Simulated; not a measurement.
# ScCuO2: relaxation and properties, part 2 of 4

This session takes ScCuO2 and sets out to find the equilibrium cell, compute bands, density of states and charges and locate the band edges and the effective masses.

DFT PBE+U, scalar-relativistic, plane waves, PAW. Earlier steps stand in the parts before.

## 3. Full relaxation

Input file input.yaml:

```yaml
crystal:
  lattice:
    - [3.2146, 0.0, 0.0]
    - [-1.6073, 2.783925263, 0.0]
    - [0.0, 0.0, 11.3857]
  atoms:
    - { symbol: Sc, position: [0.0, 0.0, 0.5] }
    - { symbol: Sc, position: [0.0, 0.0, 0.0] }
    - { symbol: Cu, position: [0.3333333333, 0.6666666667, 0.25] }
    - { symbol: Cu, position: [0.6666666667, 0.3333333333, 0.75] }
    - { symbol: O, position: [0.3333333333, 0.6666666667, 0.08928] }
    - { symbol: O, position: [0.6666666667, 0.3333333333, 0.58928] }
    - { symbol: O, position: [0.3333333333, 0.6666666667, 0.41072] }
    - { symbol: O, position: [0.6666666667, 0.3333333333, 0.91072] }
basis:
  ecutwfc: 420
kpoints:
  mp_grid: { grid: [9, 9, 2] }
hamiltonian:
  xc: pbe
  hubbard: { sites: [{ species: Cu, l: d, u_eff: 4.0 }] }
scf:
  occupations: { method: gaussian, width: 0.02 }
output:
  forces: true
  stress: true
  eigenvalues: true
relax:
  adjacent_minimum: "off"
  f_tol: 0.005
  max_steps: 80
  cell: { stress_tol: 0.05 }
```

Command:

```console
> dft run input.yaml --threads 4 --pin off --max-ram 10240MiB --backend cpu --events-out ev --progress --plain --runs-dir out
```

The log of the run:

```text
Warning: RAYON_NUM_THREADS=4 ignored (pool sized by the plan → 4); use --threads N
Sc: projections on atomic orbitals take those of the free atom [Ne] 3s2 3p6 3d1 4s2, of charge +0.00 (hamiltonian.pseudopotentials.projection_atoms); the dataset's partial waves leave at most 3.7e-7 of an orbital's norm unspanned inside its sphere
Cu: projections on atomic orbitals take those of the free atom [Ne] 3s2 3p6 3d10 4s1, of charge +0.00 (hamiltonian.pseudopotentials.projection_atoms); the dataset's partial waves leave at most 2.0e-6 of an orbital's norm unspanned inside its sphere
O: projections on atomic orbitals take those of the free atom [He] 2s2 2p4, of charge +0.00 (hamiltonian.pseudopotentials.projection_atoms); the dataset's partial waves leave at most 1.9e-8 of an orbital's norm unspanned inside its sphere
Engine: dft, x86_64-unknown-linux-gnu
Pseudopotentials: kind: paw
Pseudopotential: Sc, paw, valence charge 11, recommended cutoff 420 eV (normal), Sc.paw
Pseudopotential: Cu, paw, valence charge 19, recommended cutoff 420 eV (normal), Cu.paw
Pseudopotential: O, paw, valence charge 6, recommended cutoff 420 eV (normal), O.paw
Functional definition: PBE
  parameter kappa = 0.804
  parameter beta = 0.06672455060314922
  exchange = pbe_x(kappa = kappa, mu = beta*pi^2/3)
  correlation = pbe_c(beta = beta)
Crystal: 8 atoms, lattice volume = 101.893 Å³
Basis set: ecut = 420 eV, 2031 PW (Γ), exchange–correlation on 48×48×160 points (8 copies of the dense FFT grid, shifted against one another)
Bands: 51, of which v1, the nominal top of the filled ones, is band 42 counted from 1 (41 counted from 0)
Symmetry: 24 space group operations
Space group: P63/mmc (ITA 194), of the structure as read, at distance tolerance 4.7e-5 Å
k-points: 24 of 162
Non-local potential: Sc, projectors of the file, l = 0: 3, l = 1: 2, l = 2: 3, l = 3: 1
Non-local potential: Cu, projectors of the file, l = 0: 3, l = 1: 2, l = 2: 3, l = 3: 1
Non-local potential: O, projectors of the file, l = 0: 2, l = 1: 2, l = 2: 1
PAW form: soft (Blöchl's): semilocal exchange-correlation on the pseudo side does not see the compensation charge
PAW one-centre angular grid: Sc, 590 points (default); XC on 64 Gauss nodes
PAW one-centre angular grid: Cu, 590 points (default); XC on 64 Gauss nodes
PAW one-centre angular grid: O, 110 points (default); XC on 64 Gauss nodes
Initial density: superposition of atomic densities (chi_scale 0.1, normalization cell, long waves of neutral atoms under a Hubbard term (reshape's long-wave potential 0.15 eV rms, cloud 2.36 Å wide))
Initial wavefunctions: pseudopotential atomic-orbital guess
Functional: x = pbe(κ = 0.804, μ = 0.2195149727645171), c = pbe(β = 0.06672455060314922)
iter 1 solved again at ethr=3.07e-3 eV; its pass at ethr=3.10e-3 eV (dr2=2.58e0 eV) is discarded
SCF iter   1: F=—  HF=-19799.779578 eV  |F-HF|=—  |Δ(HF+E_count)|=         —  Δρ=5.57e-2  dr2=2.59e0  ethr=3.07e-3  ⟨swp⟩=1.0  Hψ=5084  notcnv=0
preconditioner: auto → Resta (q_TF=auto, 2.642 Å⁻¹)  ε∞=5.7  [insulator: Δε(μ)=3.277 eV  Ē_g=13.509 eV  σ=0.020 eV  W_gap=1.00  n_scr=38 (ndim 8)  ℏωp=29.4 eV  f_vac=0.000  D(μ)=0.00/eV (n_scr^D=0)  ε∞_Penn≈5.7]
SCF iter   2: F=—  HF=-19799.631397 eV  |F-HF|=—  |Δ(HF+E_count)|=   1.48e-1  Δρ=4.03e-2  dr2=1.09e0  ethr=3.07e-3  ⟨swp⟩=2.2  Hψ=1950  notcnv=0
SCF iter   3: F=—  HF=-19799.639016 eV  |F-HF|=—  |Δ(HF+E_count)|=   7.62e-3  Δρ=2.11e-2  dr2=3.53e-1  ethr=1.29e-3  ⟨swp⟩=2.1  Hψ=2257  notcnv=0  defer=29
SCF iter   4: F=—  HF=-19799.647966 eV  |F-HF|=—  |Δ(HF+E_count)|=   8.95e-3  Δρ=1.01e-2  dr2=5.44e-2  ethr=4.20e-4  ⟨swp⟩=2.0  Hψ=2005  notcnv=0  defer=28
SCF iter   5: F=—  HF=-19799.653742 eV  |F-HF|=—  |Δ(HF+E_count)|=   5.78e-3  Δρ=3.33e-3  dr2=1.09e-2  ethr=6.48e-5  ⟨swp⟩=2.0  Hψ=1965  notcnv=0  defer=28
SCF iter   6: F=—  HF=-19799.653678 eV  |F-HF|=—  |Δ(HF+E_count)|=   6.33e-5  Δρ=1.23e-3  dr2=1.12e-3  ethr=1.29e-5  ⟨swp⟩=2.0  Hψ=1977  notcnv=0  defer=28
SCF iter   7: F=—  HF=-19799.654591 eV  |F-HF|=—  |Δ(HF+E_count)|=   9.13e-4  Δρ=6.20e-4  dr2=3.73e-4  ethr=1.34e-6  ⟨swp⟩=2.0  Hψ=1737  notcnv=0  defer=28
SCF iter   8: F=—  HF=-19799.654709 eV  |F-HF|=—  |Δ(HF+E_count)|=   1.18e-4  Δρ=1.53e-4  dr2=1.33e-5  ethr=4.44e-7  ⟨swp⟩=2.0  Hψ=1721  notcnv=0  defer=28
SCF iter   9: F=—  HF=-19799.654729 eV  |F-HF|=—  |Δ(HF+E_count)|=   1.99e-5  Δρ=4.11e-5  dr2=1.18e-6  ethr=1.58e-8  ⟨swp⟩=2.1  Hψ=1655  notcnv=0  defer=28
SCF iter  10: F=-19799.654729 eV  HF=-19799.654729 eV  |F-HF|=1.31e-8  |Δ(HF+E_count)|=   2.80e-7  Δρ=4.18e-6  dr2=2.48e-8  ethr=1.19e-10  ⟨swp⟩=8.5  Hψ=5139  notcnv=0
SCF 1 converged in 10 iterations: F = -19799.654729 eV  dr2 = 2.48e-8
relax step   1: F+E_penalty+E_count = -19799.65472888 eV  Δ(F+E_penalty+E_count) = +0.000e0 eV  max|allowed force component| = 2.885e-1 eV/Å  Δτ_max = 0.0000 Å  P = +4.133 GPa  Ω = 101.893 Å³  (10 SCF iters, dr2 threshold 1.00e-7 eV, accepted)
Crystal: 8 atoms, lattice volume = 103.842 Å³
Basis set: ecut = 420 eV, 2055 PW (Γ), exchange–correlation on 48×48×160 points (8 copies of the dense FFT grid, shifted against one another)
Initial density: handed on by an earlier stage of this run
Initial wavefunctions: those handed on with the density
iter 1 solved again at ethr=1.26e-5 eV; its pass at ethr=3.10e-3 eV (dr2=1.06e-2 eV) is discarded
SCF iter   1: F=—  HF=-19799.683761 eV  |F-HF|=—  |Δ(HF+E_count)|=         —  Δρ=3.28e-3  dr2=1.07e-2  ethr=1.26e-5  ⟨swp⟩=1.9  Hψ=5222  notcnv=0
preconditioner: auto → Resta (q_TF=auto, 2.634 Å⁻¹)  ε∞=5.6  [insulator: Δε(μ)=3.023 eV  Ē_g=13.561 eV  σ=0.020 eV  W_gap=1.00  n_scr=38 (ndim 8)  ℏωp=29.2 eV  f_vac=0.023  D(μ)=0.00/eV (n_scr^D=0)  ε∞_Penn≈5.6]
SCF iter   2: F=—  HF=-19799.682110 eV  |F-HF|=—  |Δ(HF+E_count)|=   1.65e-3  Δρ=1.64e-3  dr2=1.84e-3  ethr=1.26e-5  ⟨swp⟩=2.0  Hψ=1968  notcnv=0
SCF iter   3: F=—  HF=-19799.681527 eV  |F-HF|=—  |Δ(HF+E_count)|=   5.83e-4  Δρ=8.84e-4  dr2=9.15e-4  ethr=2.19e-6  ⟨swp⟩=2.0  Hψ=2408  notcnv=0
SCF iter   4: F=—  HF=-19799.681392 eV  |F-HF|=—  |Δ(HF+E_count)|=   1.35e-4  Δρ=3.47e-4  dr2=1.78e-4  ethr=1.09e-6  ⟨swp⟩=2.0  Hψ=1470  notcnv=0
SCF iter   5: F=—  HF=-19799.681384 eV  |F-HF|=—  |Δ(HF+E_count)|=   8.43e-6  Δρ=1.28e-4  dr2=2.07e-5  ethr=2.12e-7  ⟨swp⟩=2.0  Hψ=1740  notcnv=0
SCF iter   6: F=—  HF=-19799.681392 eV  |F-HF|=—  |Δ(HF+E_count)|=   8.08e-6  Δρ=3.66e-5  dr2=1.73e-6  ethr=2.47e-8  ⟨swp⟩=2.0  Hψ=1728  notcnv=0
SCF iter   7: F=-19799.681393 eV  HF=-19799.681393 eV  |F-HF|=1.47e-7  |Δ(HF+E_count)|=   6.69e-7  Δρ=2.03e-5  dr2=2.52e-7  ethr=9.52e-10  ⟨swp⟩=6.0  Hψ=4979  notcnv=0
SCF 2 converged in 7 iterations: F = -19799.681393 eV  dr2 = 2.52e-7
relax step   2: F+E_penalty+E_count = -19799.68139292 eV  Δ(F+E_penalty+E_count) = -2.666e-2 eV  max|allowed force component| = 2.268e-1 eV/Å  Δτ_max = 0.0045 Å  P = +1.330 GPa  Ω = 103.842 Å³  energy of the carried Pulay correction = -6.009e-3 eV  (7 SCF iters, dr2 threshold 8.00e-7 eV, accepted)
Crystal: 8 atoms, lattice volume = 104.585 Å³
Basis set: ecut = 420 eV, 2091 PW (Γ), exchange–correlation on 48×48×160 points (8 copies of the dense FFT grid, shifted against one another)
iter 1 solved again at ethr=4.43e-6 eV; its pass at ethr=3.10e-3 eV (dr2=3.72e-3 eV) is discarded
SCF iter   1: F=—  HF=-19799.690641 eV  |F-HF|=—  |Δ(HF+E_count)|=         —  Δρ=2.21e-3  dr2=3.41e-3  ethr=4.43e-6  ⟨swp⟩=2.1  Hψ=5592  notcnv=0
preconditioner: auto → Resta (q_TF=auto, 2.630 Å⁻¹)  ε∞=5.6  [insulator: Δε(μ)=2.923 eV  Ē_g=13.505 eV  σ=0.020 eV  W_gap=1.00  n_scr=38 (ndim 8)  ℏωp=29.0 eV  f_vac=0.024  D(μ)=0.00/eV (n_scr^D=0)  ε∞_Penn≈5.6]
SCF iter   2: F=—  HF=-19799.690293 eV  |F-HF|=—  |Δ(HF+E_count)|=   3.48e-4  Δρ=8.45e-4  dr2=4.13e-4  ethr=4.06e-6  ⟨swp⟩=2.0  Hψ=2004  notcnv=0
SCF iter   3: F=—  HF=-19799.690115 eV  |F-HF|=—  |Δ(HF+E_count)|=   1.78e-4  Δρ=6.31e-4  dr2=2.64e-4  ethr=4.92e-7  ⟨swp⟩=2.0  Hψ=2292  notcnv=0
SCF iter   4: F=—  HF=-19799.690090 eV  |F-HF|=—  |Δ(HF+E_count)|=   2.50e-5  Δρ=2.26e-4  dr2=4.21e-5  ethr=3.15e-7  ⟨swp⟩=2.0  Hψ=1494  notcnv=0
SCF iter   5: F=—  HF=-19799.690088 eV  |F-HF|=—  |Δ(HF+E_count)|=   1.97e-6  Δρ=6.67e-5  dr2=4.22e-6  ethr=5.01e-8  ⟨swp⟩=2.0  Hψ=1746  notcnv=0
SCF iter   6: F=-19799.690092 eV  HF=-19799.690092 eV  |F-HF|=1.85e-7  |Δ(HF+E_count)|=   3.58e-6  Δρ=1.99e-5  dr2=4.85e-7  ethr=9.52e-10  ⟨swp⟩=5.6  Hψ=5040  notcnv=0
SCF 3 converged in 6 iterations: F = -19799.690092 eV  dr2 = 4.85e-7
relax step   3: F+E_penalty+E_count = -19799.69009207 eV  Δ(F+E_penalty+E_count) = -8.699e-3 eV  max|allowed force component| = 8.402e-2 eV/Å  Δτ_max = 0.0020 Å  P = +0.021 GPa  Ω = 104.585 Å³  energy of the carried Pulay correction = -8.272e-3 eV  (6 SCF iters, dr2 threshold 8.00e-7 eV, accepted)
[... 9 lines left out ...]
relax step   4: F+E_penalty+E_count = -19799.69060264 eV  Δ(F+E_penalty+E_count) = -5.106e-4 eV  max|allowed force component| = 1.473e-2 eV/Å  Δτ_max = 0.0040 Å  P = +0.090 GPa  Ω = 104.577 Å³  energy of the carried Pulay correction = -8.248e-3 eV  (5 SCF iters, dr2 threshold 4.41e-7 eV, accepted)
[... 10 lines left out ...]
relax step   5: F+E_penalty+E_count = -19799.69067428 eV  Δ(F+E_penalty+E_count) = -7.165e-5 eV  max|allowed force component| = 7.336e-5 eV/Å  Δτ_max = 0.0012 Å  P = +0.006 GPa  Ω = 104.594 Å³  energy of the carried Pulay correction = -8.299e-3 eV  (5 SCF iters, dr2 threshold 1.69e-7 eV, accepted)
[... 11 lines left out ...]
relax step   6: F+E_penalty+E_count = -19799.70020199 eV  Δ(F+E_penalty+E_count) = -9.528e-3 eV  max|allowed force component| = 9.807e-4 eV/Å  Δτ_max = 0.0000 Å  P = +0.153 GPa  Ω = 104.594 Å³  stress off target by 1.60e-1 GPa  SCF on the basis re-selected at this cell (its energy is not comparable with the rows above)  (8 SCF iters)
[... 11 lines left out ...]
relax step   7: F+E_penalty+E_count = -19799.69989965 eV  Δ(F+E_penalty+E_count) = +3.023e-4 eV  max|allowed force component| = 3.705e-5 eV/Å  Δτ_max = 0.0002 Å  P = +0.006 GPa  Ω = 104.711 Å³  energy of the carried Pulay correction = -3.604e-4 eV  (6 SCF iters, dr2 threshold 6.40e-8 eV, accepted)
iter 1 solved again at ethr=9.73e-8 eV; its pass at ethr=3.10e-3 eV (dr2=8.17e-5 eV) is discarded
SCF iter   1: F=—  HF=-19799.700087 eV  |F-HF|=—  |Δ(HF+E_count)|=         —  Δρ=1.22e-4  dr2=3.34e-7  ethr=9.73e-8  ⟨swp⟩=3.0  Hψ=7258  notcnv=0
preconditioner: auto → Resta (q_TF=auto, 2.630 Å⁻¹)  ε∞=5.6  [insulator: Δε(μ)=2.896 eV  Ē_g=13.495 eV  σ=0.020 eV  W_gap=1.00  n_scr=38 (ndim 8)  ℏωp=29.0 eV  f_vac=0.022  D(μ)=0.00/eV (n_scr^D=0)  ε∞_Penn≈5.6]
SCF iter   2: F=—  HF=-19799.700246 eV  |F-HF|=—  |Δ(HF+E_count)|=   1.58e-4  Δρ=6.18e-5  dr2=9.38e-8  ethr=3.98e-10  ⟨swp⟩=2.0  Hψ=1867  notcnv=0
SCF iter   3: F=—  HF=-19799.700298 eV  |F-HF|=—  |Δ(HF+E_count)|=   5.26e-5  Δρ=1.02e-5  dr2=5.78e-8  ethr=1.12e-10  ⟨swp⟩=2.0  Hψ=1752  notcnv=0
SCF iter   4: F=—  HF=-19799.700298 eV  |F-HF|=—  |Δ(HF+E_count)|=   1.58e-7  Δρ=1.35e-6  dr2=1.14e-9  ethr=6.88e-11  ⟨swp⟩=2.2  Hψ=1792  notcnv=0
SCF iter   5: F=—  HF=-19799.700298 eV  |F-HF|=—  |Δ(HF+E_count)|=  6.11e-10  Δρ=4.26e-7  dr2=1.98e-10  ethr=1.36e-12  ⟨swp⟩=2.0  Hψ=1963  notcnv=0
SCF iter   6: F=-19799.700298 eV  HF=-19799.700298 eV  |F-HF|=2.55e-11  |Δ(HF+E_count)|=  6.33e-10  Δρ=1.46e-7  dr2=3.22e-11  ethr=1.00e-12  ⟨swp⟩=4.0  Hψ=3604  notcnv=0
SCF 8 converged in 6 iterations: F = -19799.700298 eV  dr2 = 3.22e-11
relax step   8: F+E_penalty+E_count = -19799.70029842 eV  Δ(F+E_penalty+E_count) = -3.988e-4 eV  max|allowed force component| = 2.157e-6 eV/Å  Δτ_max = 0.0000 Å  P = +0.009 GPa  Ω = 104.711 Å³  stress off target by 1.02e-2 GPa  SCF on the basis re-selected at this cell (its energy is not comparable with the rows above)  (6 SCF iters)
basis re-selected at this cell: Δ(F+E_penalty+E_count) = -3.988e-4 eV, ΔP = +0.003 GPa vs the last step (what re-selecting the basis moved, of the pressure what is left beyond the Pulay correction that the steps carried, after the strain that the cell walked since its last selection, with what the two solves' SCF thresholds leave and, on support functions, any second-order correction that the steps lacked; it is no measure of the basis error at this ecutwfc). This SCF's stress stands 1.02e-2 GPa from its target on what of the cell is left free (relax.cell.stress_tol is 5.00e-2 GPa) and its largest allowed force component is 2.16e-6 eV/Å (relax.f_tol is 5.00e-3 eV/Å): within both
SCF converged after 6 iterations
Free energy (F): -19799.700298 eV
Harris-Foulkes:  -19799.700298 eV  (|F-HF|=2.55e-11)
Internal energy: -19799.700298 eV  (E = F + TS)
E sigma→0 (E₀):  -19799.700298 eV
Fermi energy:    9.827364 eV
--- Per-component energies (eV) ---
  E_band       = -1304.911267
  E_kinetic    = 1827.252790
  E_local      = -13321.269654  (includes V_loc(G=0)·N_el)
  E_nonlocal   = 1148.717597
  E_hartree    = 5623.700203
  E_xc         = -682.871935
  E_vxc        = -865.835037  (∫ρ·V_xc dr)
  E_hubbard    = 0.934323  (on-site DFT+U / exact-exchange correction)
  E_vhub       = -37.089284  (the Hubbard potential's part of the band-sum identity)
  E_paw        = -5882.739907  (= ΣΔE_a)
  E_vpaw       = -1304.098989  (= ΣTr[D̂ρ^β])
  E_aug_tail   = 0.010421  (compensation charges beyond the density's cutoff)
  E_ewald      = -8513.434136
  E_smearing   = -0.000000  (= −TS)
  E_closure    = 0.000000  (closes the sum)
  Σ components = -19799.700298   (vs F -19799.700298, Δ=0.00e0)
--- Forces (eV/Å), atoms counted from 1 ---
  atom   1  Sc     0.00000000    -0.00000000     0.00000000
  atom   2  Sc     0.00000000     0.00000000    -0.00000000
  atom   3  Cu    -0.00000000    -0.00000000     0.00000000
  atom   4  Cu     0.00000000     0.00000000    -0.00000000
  atom   5  O     -0.00000000    -0.00000000     0.00000216
  atom   6  O      0.00000000     0.00000000     0.00000216
  atom   7  O     -0.00000000    -0.00000000    -0.00000216
  atom   8  O      0.00000000     0.00000000    -0.00000216
  max |Σ_I F_I| component: 3.47e-18 eV/Å
--- Stress (GPa, compression-positive) ---
        0.010249       0.000000       0.000000
       -0.000000       0.010249       0.000000
        0.000000       0.000000       0.006462
  P = ⅓ Tr σ = 0.0090 GPa (0.090 kbar)
--- Band table (eV; the first three rows and the last of 24) ---
  k-point 0: bands = ["-101.5065", "-101.5064", "-58.9986", "-58.9986", "-58.8715", "-58.8715", "-58.8715", "-58.8715", "-39.7445", "-39.7438", "-18.5193", "-18.5166", "-18.1731", "-18.1731", "-18.1731", "-18.1731", "-9.4398", "-9.2626", "-8.4120", "-8.1854", "2.6546", "3.9306", "4.2889", "4.5775", "4.5775", "4.9973", "4.9973", "5.6195", "5.6195", "5.7446", "5.7912", "6.0625", "6.2641", "6.2641", "6.2658", "6.2658", "6.9319", "6.9319", "7.0631", "7.0631", "8.0720", "8.0720", "11.2751", "12.4230", "12.4230", "12.4339", "12.4339", "12.7317", "12.9203", "13.2529", "14.9479"]
  k-point 1: bands = ["-101.5065", "-101.5065", "-58.9986", "-58.9986", "-58.8715", "-58.8715", "-58.8715", "-58.8715", "-39.7441", "-39.7441", "-18.5179", "-18.5179", "-18.1730", "-18.1730", "-18.1730", "-18.1730", "-9.3602", "-9.3602", "-8.2900", "-8.2900", "3.0510", "3.0510", "4.7302", "4.7302", "4.7302", "4.7302", "5.3917", "5.3917", "5.7683", "5.7683", "6.1422", "6.1422", "6.1422", "6.1422", "6.2653", "6.2653", "6.2653", "6.2653", "7.7573", "7.7573", "7.7573", "7.7573", "11.9350", "11.9350", "12.4289", "12.4289", "12.4289", "12.4289", "13.0839", "13.0839", "15.4040"]
  k-point 2: bands = ["-101.5064", "-101.5064", "-58.9986", "-58.9986", "-58.8720", "-58.8720", "-58.8716", "-58.8716", "-39.7378", "-39.7373", "-18.5016", "-18.4993", "-18.2447", "-18.2445", "-18.1847", "-18.1847", "-9.3279", "-9.1488", "-8.4574", "-8.2361", "2.7741", "3.9728", "4.0511", "4.3979", "4.6252", "5.0719", "5.2700", "5.4153", "5.5717", "5.7622", "6.0598", "6.1606", "6.2241", "6.2671", "6.3047", "6.3149", "6.8299", "6.9504", "6.9602", "7.0486", "7.8734", "7.9895", "11.4608", "12.1762", "12.4039", "12.5850", "12.6023", "12.7546", "12.9949", "13.2456", "14.9721"]
  k-point 23: bands = ["-101.5060", "-101.5060", "-58.9982", "-58.9982", "-58.8743", "-58.8743", "-58.8743", "-58.8743", "-39.6803", "-39.6803", "-18.5561", "-18.5561", "-18.5548", "-18.5548", "-18.3437", "-18.3437", "-8.6111", "-8.6111", "-8.4179", "-8.4179", "3.7318", "3.7318", "4.4169", "4.4169", "4.5045", "4.5045", "4.6356", "4.6356", "5.5443", "5.5443", "5.6287", "5.6287", "6.3869", "6.3869", "6.4454", "6.4454", "7.1207", "7.1207", "7.6168", "7.6168", "8.3794", "8.3794", "12.1805", "12.1805", "13.0761", "13.0761", "13.1416", "13.1416", "14.1280", "14.1280", "14.7517"]
Occupation matrices written to <dir>
--- Relaxed structure (6 steps of the walk, 6 accepted, 2 SCFs on fresh bases) ---
  F+E_penalty+E_count = -19799.70029842 eV   max|allowed force component| = 2.157e-6 eV/Å   (the final SCF, on the basis selected at the relaxed cell)
  cell:  # Å, volume = 104.7106 Å³
    - [3.237855737180973, 1.767358879940203e-34, -9.112944224691676e-35]
    - [-1.6189278685904864, 2.8040653221879133, -3.0964163258153e-35]
    - [-3.22768770793174e-34, -3.129878989509564e-34, 11.533074245952658]
  atoms:
    - { symbol: Sc, position: [-3.2040897329730184e-34, -7.13422620048041e-35, 0.49999999999999994] }
    - { symbol: Sc, position: [-1.8513125967475192e-34, -8.287232455103505e-35, 9.52249025080149e-21] }
    - { symbol: Cu, position: [0.3333333333333333, 0.6666666666666666, 0.24999999999999997] }
    - { symbol: Cu, position: [0.6666666666666666, 0.3333333333333333, 0.75] }
    - { symbol: O, position: [0.3333333333333333, 0.6666666666666666, 0.08845196607008518] }
    - { symbol: O, position: [0.6666666666666666, 0.3333333333333333, 0.5884519660700852] }
    - { symbol: O, position: [0.3333333333333333, 0.6666666666666666, 0.41154803392991474] }
    - { symbol: O, position: [0.6666666666666666, 0.3333333333333333, 0.9115480339299146] }
```

Run time: 16 s. Hardware: 4 threads of an x86-64 CPU, shared host; peak memory 0.66 GiB.

Relaxation path:

| step | E - E(step 1) (eV/cell) | largest force component (eV/Å) | pressure (GPa) | volume (Å³) |
| --- | --- | --- | --- | --- |
| 1 | 0.0000 | 0.2885 | 4.13 | 101.89 |
| 2 | -0.0267 | 0.2268 | 1.33 | 103.84 |
| 3 | -0.0354 | 0.0840 | 0.02 | 104.58 |
| 4 | -0.0359 | 0.0147 | 0.09 | 104.58 |
| 5 | -0.0359 | 0.0001 | 0.01 | 104.59 |
| 6 | -0.0455 | 0.0010 | 0.15 | 104.59 |
| 7 | -0.0452 | 0.0000 | 0.01 | 104.71 |
| 8 | -0.0456 | 0.0000 | 0.01 | 104.71 |

Step 1 is the start. Steps 6, 8 each repeat the geometry before them on a plane-wave basis chosen anew, so the energy can jump there without any move.

|  | before | after | change |
| --- | --- | --- | --- |
| a (Å) | 3.215 | 3.238 | +0.7 % |
| b (Å) | 3.215 | 3.238 | +0.7 % |
| c (Å) | 11.386 | 11.533 | +1.3 % |
| volume (Å³/atom) | 12.74 | 13.09 | +2.8 % |
| shortest distance (Å) | 1.830 | 1.863 | +1.8 % |
| space group (0.01 Å) | P6_3/mmc | P6_3/mmc | same |

Forces and stress were held to the start's 24 operations: a distortion of lower symmetry was not tested.

(Part 2 of 4 ends here.)
